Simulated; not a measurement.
# LaSi3Rh: elastic constants, part 2 of 3

The task, for LaSi3Rh: relax the cell, relax to small forces and stress and compute the elastic constants.

DFT PBEsol, scalar-relativistic, plane waves, PAW. Earlier steps stand in the parts before.

### Step 4. Relaxing to 0.001 eV/Å, with the smearing for a metal

Response runs need a geometry at rest under their own mesh and occupations; hence this stricter relaxation.

Input file input.yaml:

```yaml
crystal:
  lattice:
    - [-2.1191380087, 2.1191380087, 4.8996316951]
    - [2.1191380087, -2.1191380087, 4.8996316951]
    - [2.1191380087, 2.1191380087, -4.8996316951]
  atoms:
    - { symbol: La, position: [0.9997175142, 0.9997175142, 0.0] }
    - { symbol: Si, position: [0.412205442, 0.412205442, 0.0] }
    - { symbol: Si, position: [0.2620243541, 0.7620243541, 0.5] }
    - { symbol: Si, position: [0.7620243541, 0.2620243541, 0.5] }
    - { symbol: Rh, position: [0.6540273256, 0.6540273256, 0.0] }
basis:
  ecutwfc: 420
kpoints:
  mp_grid: { grid: [12, 12, 12] }
hamiltonian:
  xc: pbesol
scf:
  occupations: { method: fermi_dirac, width: 0.15 }
output:
  forces: true
  stress: true
  eigenvalues: true
relax:
  adjacent_minimum: "off"
  f_tol: 0.001
  max_steps: 60
  cell: { stress_tol: 0.01 }
```

On the command line:

```console
dft run input.yaml --threads 2 --pin off --max-ram 5120MiB --backend cpu --events-out ev --progress --plain --runs-dir out
```

The log of the run:

```text
Warning: RAYON_NUM_THREADS=2 ignored (pool sized by the plan → 2); use --threads N
band count auto-derived: 26 (N_el = 40.0; filled up to band 20; 25 by the electrons, moments and atoms)
Engine: dft, aarch64-unknown-linux-gnu
Pseudopotentials: kind: paw
Pseudopotential: La, paw, valence charge 11, recommended cutoff 420 eV (normal), La.paw
Pseudopotential: Si, paw, valence charge 4, recommended cutoff 420 eV (normal), Si.paw
Pseudopotential: Rh, paw, valence charge 17, recommended cutoff 420 eV (normal), Rh.paw
Functional definition: PBEsol
  exchange = pbesol_x
  correlation = pbesol_c
Crystal: 5 atoms, lattice volume = 88.012 Å³
Basis set: ecut = 420 eV, 1697 PW (Γ), exchange–correlation on 80×80×80 points (8 copies of the dense FFT grid, shifted against one another)
Bands: 26, of which v1, the nominal top of the filled ones, is band 20 counted from 1 (19 counted from 0)
Symmetry: 8 space group operations
Space group: I4mm (ITA 107), of the structure as read, at distance tolerance 4.4e-5 Å
k-points: 163 of 1728 (time reversal used)
Non-local potential: La, projectors of the file, l = 0: 3, l = 1: 2, l = 2: 2, l = 3: 3
Non-local potential: Si, projectors of the file, l = 0: 2, l = 1: 2, l = 2: 2
Non-local potential: Rh, projectors of the file, l = 0: 3, l = 1: 2, l = 2: 2, l = 3: 1
PAW form: soft (Blöchl's): semilocal exchange-correlation on the pseudo side does not see the compensation charge
PAW frozen core: La, regenerated for the run's functional, and the local potential with it (the file was generated under x = pbe(κ = 0.804, μ = 0.2195149727645171), c = pbe(β = 0.06672455060314922))
PAW frozen core: Si, regenerated for the run's functional, and the local potential with it (the file was generated under x = pbe(κ = 0.804, μ = 0.2195149727645171), c = pbe(β = 0.06672455060314922))
PAW frozen core: Rh, regenerated for the run's functional, and the local potential with it (the file was generated under x = pbe(κ = 0.804, μ = 0.2195149727645171), c = pbe(β = 0.06672455060314922))
PAW one-centre angular grid: La, 590 points (default); XC on 64 Gauss nodes
PAW one-centre angular grid: Si, 110 points (default); XC on 64 Gauss nodes
PAW one-centre angular grid: Rh, 590 points (default); XC on 64 Gauss nodes
Initial density: superposition of atomic densities (neutral atoms: chi_scale 0, normalization atom), corrected by the library's trained network
Initial wavefunctions: pseudopotential atomic-orbital guess
Functional: x = pbesol(κ = 0.804, μ = 0.12345679012345678), c = pbesol(β = 0.046)
SCF iter   1: F=—  HF=-14369.128829 eV  |F-HF|=—  |Δ(HF+E_count)|=         —  Δρ=6.02e-3  dr2=4.45e-2  ethr=1.77e-3  ⟨swp⟩=5.1  Hψ=18257  notcnv=0
preconditioner: auto → Kerker (q_TF=auto, 2.392 Å⁻¹)  [metal: Δε(μ)=0.004 eV  Ē_g=8.496 eV  σ=0.150 eV  W_gap=0.01  n_scr=14 (ndim 8)  ℏωp=21.7 eV  f_vac=0.000  D(μ)=1.73/eV (n_scr^D=10)]
SCF iter   2: F=—  HF=-14369.123185 eV  |F-HF|=—  |Δ(HF+E_count)|=   5.64e-3  Δρ=2.75e-3  dr2=1.07e-2  ethr=1.11e-4  ⟨swp⟩=2.3  Hψ=7914  notcnv=0
SCF iter   3: F=—  HF=-14369.122037 eV  |F-HF|=—  |Δ(HF+E_count)|=   1.15e-3  Δρ=1.51e-3  dr2=3.19e-3  ethr=2.67e-5  ⟨swp⟩=2.6  Hψ=6277  notcnv=0
SCF iter   4: F=—  HF=-14369.121490 eV  |F-HF|=—  |Δ(HF+E_count)|=   5.48e-4  Δρ=5.59e-4  dr2=5.50e-4  ethr=7.98e-6  ⟨swp⟩=2.3  Hψ=6129  notcnv=0
SCF iter   5: F=—  HF=-14369.121378 eV  |F-HF|=—  |Δ(HF+E_count)|=   1.11e-4  Δρ=1.12e-4  dr2=2.65e-5  ethr=1.38e-6  ⟨swp⟩=2.1  Hψ=6141  notcnv=0
SCF iter   6: F=—  HF=-14369.121385 eV  |F-HF|=—  |Δ(HF+E_count)|=   6.79e-6  Δρ=1.62e-5  dr2=4.66e-7  ethr=6.63e-8  ⟨swp⟩=2.0  Hψ=6822  notcnv=0
SCF iter   7: F=-14369.121385 eV  HF=-14369.121385 eV  |F-HF|=6.31e-9  |Δ(HF+E_count)|=   8.83e-8  Δρ=3.83e-6  dr2=1.38e-8  ethr=2.50e-10  ⟨swp⟩=7.7  Hψ=20113  notcnv=0
SCF 1 converged in 7 iterations: F = -14369.121385 eV  dr2 = 1.38e-8
relax step   1: F+E_penalty+E_count = -14369.12138519 eV  Δ(F+E_penalty+E_count) = +0.000e0 eV  max|allowed force component| = 1.595e-2 eV/Å  Δτ_max = 0.0000 Å  P = +0.041 GPa  Ω = 88.012 Å³  (7 SCF iters, dr2 threshold 1.00e-7 eV, accepted)
Crystal: 5 atoms, lattice volume = 88.055 Å³
Basis set: ecut = 420 eV, 1713 PW (Γ), exchange–correlation on 80×80×80 points (8 copies of the dense FFT grid, shifted against one another)
Initial density: handed on by an earlier stage of this run
Initial wavefunctions: those handed on with the density
iter 1 solved again at ethr=8.72e-7 eV; its pass at ethr=3.10e-3 eV (dr2=3.49e-4 eV) is discarded
SCF iter   1: F=—  HF=-14369.121550 eV  |F-HF|=—  |Δ(HF+E_count)|=         —  Δρ=3.52e-4  dr2=3.32e-4  ethr=8.72e-7  ⟨swp⟩=2.1  Hψ=24882  notcnv=0
preconditioner: auto → Kerker (q_TF=auto, 2.392 Å⁻¹)  [metal: Δε(μ)=0.009 eV  Ē_g=8.543 eV  σ=0.150 eV  W_gap=0.01  n_scr=14 (ndim 8)  ℏωp=21.7 eV  f_vac=0.000  D(μ)=1.73/eV (n_scr^D=10)]
SCF iter   2: F=—  HF=-14369.121504 eV  |F-HF|=—  |Δ(HF+E_count)|=   4.67e-5  Δρ=2.08e-4  dr2=1.01e-4  ethr=8.31e-7  ⟨swp⟩=2.5  Hψ=5673  notcnv=0
SCF iter   3: F=—  HF=-14369.121484 eV  |F-HF|=—  |Δ(HF+E_count)|=   1.98e-5  Δρ=1.56e-4  dr2=5.20e-5  ethr=2.52e-7  ⟨swp⟩=2.0  Hψ=5854  notcnv=0
SCF iter   4: F=—  HF=-14369.121478 eV  |F-HF|=—  |Δ(HF+E_count)|=   5.28e-6  Δρ=3.07e-5  dr2=9.76e-7  ethr=1.30e-7  ⟨swp⟩=2.0  Hψ=5810  notcnv=0
SCF iter   5: F=—  HF=-14369.121478 eV  |F-HF|=—  |Δ(HF+E_count)|=   1.48e-7  Δρ=9.98e-6  dr2=6.93e-8  ethr=2.44e-9  ⟨swp⟩=2.0  Hψ=7464  notcnv=0
SCF iter   6: F=-14369.121478 eV  HF=-14369.121478 eV  |F-HF|=7.85e-9  |Δ(HF+E_count)|=   7.35e-9  Δρ=2.96e-6  dr2=9.85e-9  ethr=6.13e-11  ⟨swp⟩=6.5  Hψ=18734  notcnv=0
SCF 2 converged in 6 iterations: F = -14369.121478 eV  dr2 = 9.85e-9
relax step   2: F+E_penalty+E_count = -14369.12147830 eV  Δ(F+E_penalty+E_count) = -9.311e-5 eV  max|allowed force component| = 1.013e-2 eV/Å  Δτ_max = 0.0040 Å  P = -0.022 GPa  Ω = 88.055 Å³  energy of the carried Pulay correction = -1.002e-5 eV  (6 SCF iters, dr2 threshold 2.45e-8 eV, accepted)
Crystal: 5 atoms, lattice volume = 88.039 Å³
iter 1 solved again at ethr=1.01e-7 eV; its pass at ethr=3.10e-3 eV (dr2=4.04e-5 eV) is discarded
SCF iter   1: F=—  HF=-14369.121492 eV  |F-HF|=—  |Δ(HF+E_count)|=         —  Δρ=1.18e-4  dr2=4.13e-5  ethr=1.01e-7  ⟨swp⟩=1.9  Hψ=21670  notcnv=0
preconditioner: auto → Kerker (q_TF=auto, 2.392 Å⁻¹)  [metal: Δε(μ)=0.004 eV  Ē_g=8.542 eV  σ=0.150 eV  W_gap=0.01  n_scr=14 (ndim 8)  ℏωp=21.7 eV  f_vac=0.000  D(μ)=1.73/eV (n_scr^D=10)]
SCF iter   2: F=—  HF=-14369.121491 eV  |F-HF|=—  |Δ(HF+E_count)|=   3.05e-7  Δρ=7.00e-5  dr2=1.14e-5  ethr=1.01e-7  ⟨swp⟩=2.4  Hψ=5514  notcnv=0
SCF iter   3: F=—  HF=-14369.121486 eV  |F-HF|=—  |Δ(HF+E_count)|=   5.30e-6  Δρ=3.68e-5  dr2=4.94e-6  ethr=2.85e-8  ⟨swp⟩=2.6  Hψ=6071  notcnv=0
SCF iter   4: F=—  HF=-14369.121490 eV  |F-HF|=—  |Δ(HF+E_count)|=   4.17e-6  Δρ=8.72e-6  dr2=5.46e-8  ethr=1.23e-8  ⟨swp⟩=2.0  Hψ=6369  notcnv=0
SCF iter   5: F=-14369.121490 eV  HF=-14369.121490 eV  |F-HF|=6.26e-10  |Δ(HF+E_count)|=   1.96e-9  Δρ=1.39e-6  dr2=2.13e-9  ethr=1.60e-11  ⟨swp⟩=5.4  Hψ=16596  notcnv=0
SCF 3 converged in 5 iterations: F = -14369.121490 eV  dr2 = 2.13e-9
relax step   3: F+E_penalty+E_count = -14369.12149010 eV  Δ(F+E_penalty+E_count) = -1.180e-5 eV  max|allowed force component| = 5.224e-3 eV/Å  Δτ_max = 0.0014 Å  P = +0.002 GPa  Ω = 88.039 Å³  energy of the carried Pulay correction = -6.204e-6 eV  (5 SCF iters, dr2 threshold 6.41e-9 eV, accepted)
Crystal: 5 atoms, lattice volume = 88.037 Å³
iter 1 solved again at ethr=6.35e-9 eV; its pass at ethr=3.10e-3 eV (dr2=2.54e-6 eV) is discarded
SCF iter   1: F=—  HF=-14369.121489 eV  |F-HF|=—  |Δ(HF+E_count)|=         —  Δρ=3.85e-5  dr2=2.73e-6  ethr=6.35e-9  ⟨swp⟩=2.2  Hψ=24898  notcnv=0
preconditioner: auto → Kerker (q_TF=auto, 2.392 Å⁻¹)  [metal: Δε(μ)=0.007 eV  Ē_g=8.542 eV  σ=0.150 eV  W_gap=0.01  n_scr=14 (ndim 8)  ℏωp=21.7 eV  f_vac=0.000  D(μ)=1.73/eV (n_scr^D=10)]
SCF iter   2: F=—  HF=-14369.121493 eV  |F-HF|=—  |Δ(HF+E_count)|=   4.05e-6  Δρ=2.22e-5  dr2=9.35e-7  ethr=6.35e-9  ⟨swp⟩=2.1  Hψ=5906  notcnv=0
SCF iter   3: F=—  HF=-14369.121493 eV  |F-HF|=—  |Δ(HF+E_count)|=   2.12e-7  Δρ=1.84e-5  dr2=5.63e-7  ethr=2.34e-9  ⟨swp⟩=2.2  Hψ=6444  notcnv=0
SCF iter   4: F=—  HF=-14369.121493 eV  |F-HF|=—  |Δ(HF+E_count)|=   9.17e-8  Δρ=3.45e-6  dr2=1.26e-8  ethr=1.41e-9  ⟨swp⟩=2.0  Hψ=5628  notcnv=0
SCF iter   5: F=-14369.121493 eV  HF=-14369.121493 eV  |F-HF|=1.35e-10  |Δ(HF+E_count)|=   3.83e-9  Δρ=1.10e-6  dr2=6.38e-10  ethr=4.26e-12  ⟨swp⟩=3.5  Hψ=18710  notcnv=0
SCF 4 converged in 5 iterations: F = -14369.121493 eV  dr2 = 6.38e-10
relax step   4: F+E_penalty+E_count = -14369.12149304 eV  Δ(F+E_penalty+E_count) = -2.941e-6 eV  max|allowed force component| = 6.478e-4 eV/Å  Δτ_max = 0.0004 Å  P = +0.001 GPa  Ω = 88.037 Å³  energy of the carried Pulay correction = -5.850e-6 eV  (5 SCF iters, dr2 threshold 1.71e-9 eV, accepted)
Initial wavefunctions: pseudopotential atomic-orbital guess (no wavefunctions were taken with the density)
iter 1 solved again at ethr=4.74e-7 eV; its pass at ethr=3.10e-3 eV (dr2=1.90e-4 eV) is discarded
SCF iter   1: F=—  HF=-14369.121490 eV  |F-HF|=—  |Δ(HF+E_count)|=         —  Δρ=4.97e-5  dr2=4.56e-8  ethr=4.74e-7  ⟨swp⟩=3.3  Hψ=31159  notcnv=0
eigensolver tolerance schedule: the retry pair's looser diagonalisation over-reported the residual by 4163.63 of it (diagonalisation noise at 1.76 of the residual, at the tolerance the schedule requests for it); recorded, not acted on — ethr = c·dr2/N_el stays at c = 1.0e-1
preconditioner: auto → Kerker (q_TF=auto, 2.392 Å⁻¹)  [metal: Δε(μ)=0.006 eV  Ē_g=8.542 eV  σ=0.150 eV  W_gap=0.01  n_scr=14 (ndim 8)  ℏωp=21.7 eV  f_vac=0.000  D(μ)=1.73/eV (n_scr^D=10)]
SCF iter   2: F=—  HF=-14369.121499 eV  |F-HF|=—  |Δ(HF+E_count)|=   9.07e-6  Δρ=2.51e-5  dr2=1.18e-8  ethr=1.14e-10  ⟨swp⟩=2.3  Hψ=7752  notcnv=0
SCF iter   3: F=—  HF=-14369.121499 eV  |F-HF|=—  |Δ(HF+E_count)|=   1.63e-7  Δρ=1.51e-6  dr2=2.71e-9  ethr=2.96e-11  ⟨swp⟩=2.1  Hψ=6166  notcnv=0
SCF iter   4: F=—  HF=-14369.121499 eV  |F-HF|=—  |Δ(HF+E_count)|=  3.11e-10  Δρ=1.56e-7  dr2=2.85e-11  ethr=6.78e-12  ⟨swp⟩=2.0  Hψ=5531  notcnv=0
SCF iter   5: F=—  HF=-14369.121499 eV  |F-HF|=—  |Δ(HF+E_count)|=  1.82e-12  Δρ=6.93e-8  dr2=5.99e-12  ethr=1.00e-12  ⟨swp⟩=1.2  Hψ=4343  notcnv=0
SCF iter   6: F=-14369.121499 eV  HF=-14369.121499 eV  |F-HF|=5.46e-12  |Δ(HF+E_count)|=  9.09e-12  Δρ=1.91e-8  dr2=4.69e-13  ethr=1.00e-12  ⟨swp⟩=5.8  Hψ=19710  notcnv=0
SCF 5 converged in 6 iterations: F = -14369.121499 eV  dr2 = 4.69e-13
relax step   5: F+E_penalty+E_count = -14369.12149891 eV  Δ(F+E_penalty+E_count) = -5.870e-6 eV  max|allowed force component| = 6.526e-4 eV/Å  Δτ_max = 0.0000 Å  P = +0.001 GPa  Ω = 88.037 Å³  stress off target by 1.07e-3 GPa  SCF on the basis re-selected at this cell (its energy is not comparable with the rows above)  (6 SCF iters)
basis re-selected at this cell: Δ(F+E_penalty+E_count) = -5.870e-6 eV, ΔP = -0.000 GPa vs the last step (what re-selecting the basis moved, of the pressure what is left beyond the Pulay correction that the steps carried, after the strain that the cell walked since its last selection, with what the two solves' SCF thresholds leave and, on support functions, any second-order correction that the steps lacked; it is no measure of the basis error at this ecutwfc). This SCF's stress stands 1.07e-3 GPa from its target on what of the cell is left free (relax.cell.stress_tol is 1.00e-2 GPa) and its largest allowed force component is 6.53e-4 eV/Å (relax.f_tol is 1.00e-3 eV/Å): within both
SCF converged after 6 iterations
Free energy (F): -14369.121499 eV
Harris-Foulkes:  -14369.121499 eV  (|F-HF|=5.46e-12)
Internal energy: -14368.994803 eV  (E = F + TS)
E sigma→0 (E₀):  -14369.058151 eV
Entropy (-TS):   -0.126695 eV (-25.339 meV/atom)
Fermi energy:    13.181505 eV
--- Per-component energies (eV) ---
  E_band       = -174.013584
  E_kinetic    = 895.361362
  E_local      = -3043.354853  (includes V_loc(G=0)·N_el)
  E_nonlocal   = 529.456475
  E_hartree    = 1181.000508
  E_xc         = -528.578512
  E_vxc        = -573.033394  (∫ρ·V_xc dr)
  E_paw        = -10349.383931  (= ΣΔE_a)
  E_vpaw       = -344.445112  (= ΣTr[D̂ρ^β])
  E_aug_tail   = 0.000886  (compensation charges beyond the density's cutoff)
  E_ewald      = -3054.037130
  E_core_change = 0.540391  (= ΣΔE_core)
  E_smearing   = -0.126695  (= −TS)
  E_closure    = 0.000000  (closes the sum)
  Σ components = -14369.121499   (vs F -14369.121499, Δ=0.00e0)
--- Forces (eV/Å), atoms counted from 1 ---
  atom   1  La     0.00000000     0.00000000     0.00015704
  atom   2  Si    -0.00000000    -0.00000000    -0.00065249
  atom   3  Si    -0.00000000     0.00000000     0.00013439
  atom   4  Si     0.00000000     0.00000000     0.00013439
  atom   5  Rh     0.00000000    -0.00000000     0.00022718
  max |Σ_I F_I| component: 5.11e-7 eV/Å
--- Stress (GPa, compression-positive) ---
        0.000941       0.000000      -0.000000
        0.000000       0.000941       0.000000
       -0.000000      -0.000000       0.001070
  P = ⅓ Tr σ = 0.0010 GPa (0.010 kbar)
--- Band table (eV; the first three rows and the last of 163) ---
  k-point 0: bands = ["-65.4735", "-33.4422", "-33.4422", "-33.4308", "-19.0114", "-3.0185", "-2.7335", "-2.7335", "1.5371", "6.7005", "6.8090", "8.1325", "8.1325", "9.5967", "9.8783", "10.1301", "10.5678", "11.4256", "11.4256", "13.4567", "13.4567", "14.4126", "14.6423", "15.3830", "15.5244", "15.5244"]
  k-point 1: bands = ["-65.4735", "-33.4424", "-33.4424", "-33.4308", "-19.0087", "-3.0122", "-2.7727", "-2.7559", "1.6784", "6.5226", "6.6952", "7.9884", "8.2632", "9.7809", "10.0736", "10.1573", "10.4608", "11.5150", "11.6300", "12.6789", "13.2259", "14.5273", "14.8898", "15.4749", "15.4999", "15.5132"]
  k-point 2: bands = ["-65.4735", "-33.4428", "-33.4428", "-33.4306", "-19.0014", "-2.9984", "-2.8619", "-2.8162", "2.0650", "5.9781", "6.5986", "7.8887", "8.5262", "9.7803", "10.0052", "10.3456", "10.6101", "11.3963", "11.7854", "12.1885", "13.0227", "14.6739", "15.2634", "15.4359", "15.4514", "15.5437"]
  k-point 162: bands = ["-65.4735", "-33.4422", "-33.4422", "-33.4309", "-19.0086", "-3.2290", "-2.7411", "-2.7411", "2.5247", "5.4258", "6.4879", "8.5598", "8.5598", "8.6882", "10.1988", "10.7248", "10.7248", "10.9334", "12.9425", "13.9417", "13.9417", "14.6501", "14.7251", "15.2209", "15.4382", "15.5566"]
--- Relaxed structure (4 steps of the walk, 4 accepted, 1 SCFs on fresh bases) ---
  F+E_penalty+E_count = -14369.12149891 eV   max|allowed force component| = 6.526e-4 eV/Å   (the final SCF, on the basis selected at the relaxed cell)
  cell:  # Å, volume = 88.0372 Å³
    - [-2.120707244524388, 2.120707244524388, 4.893785964394911]
    - [2.120707244524388, -2.120707244524388, 4.893785964394911]
    - [2.120707244524388, 2.120707244524388, -4.893785964394911]
  atoms:
    - { symbol: La, position: [1.0000249793981106, 1.0000249793981106, -3.791607874419559e-34] }
    - { symbol: Si, position: [0.4119320169479116, 0.4119320169479116, -6.537299837106665e-34] }
    - { symbol: Si, position: [0.2619796635952752, 0.7619796635952751, 0.5] }
    - { symbol: Si, position: [0.7619796635952751, 0.2619796635952752, 0.5] }
    - { symbol: Rh, position: [0.6540826664634274, 0.6540826664634274, -1.3871567344105194e-36] }
```

Run time: 3.5 min. Hardware: 2 threads of Arm Neoverse N1, shared host; peak memory 0.64 GiB.

Step by step:

```
step  E - E(step 1) (eV/cell)  largest force component (eV/Å)  pressure (GPa)  volume (Å³)
   1                   0.0000                          0.0160            0.04        88.01
   2                  -0.0001                          0.0101           -0.02        88.06
   3                  -0.0001                          0.0052            0.00        88.04
   4                  -0.0001                          0.0006            0.00        88.04
   5                  -0.0001                          0.0007            0.00        88.04
```

Step 1 is the start. Step 5 repeats the geometry before it on a plane-wave basis chosen anew for that cell, so its energy need not be comparable with the rows above.

Lengths and angles in the start's conventional setting:

|  | before | after | change |
| --- | --- | --- | --- |
| a (Å) | 4.238 | 4.241 | +0.1 % |
| b (Å) | 4.238 | 4.241 | +0.1 % |
| c (Å) | 9.799 | 9.788 | -0.1 % |
| volume (Å³/atom) | 17.60 | 17.61 | 0.0 % |
| shortest distance (Å) | 2.369 | 2.369 | 0.0 % |
| space group (0.01 Å) | I4mm | I4mm | same |

The run keeps the 8 symmetry operations of the start, so it could not have lowered the symmetry.

(Continued in part 3 of 3.)
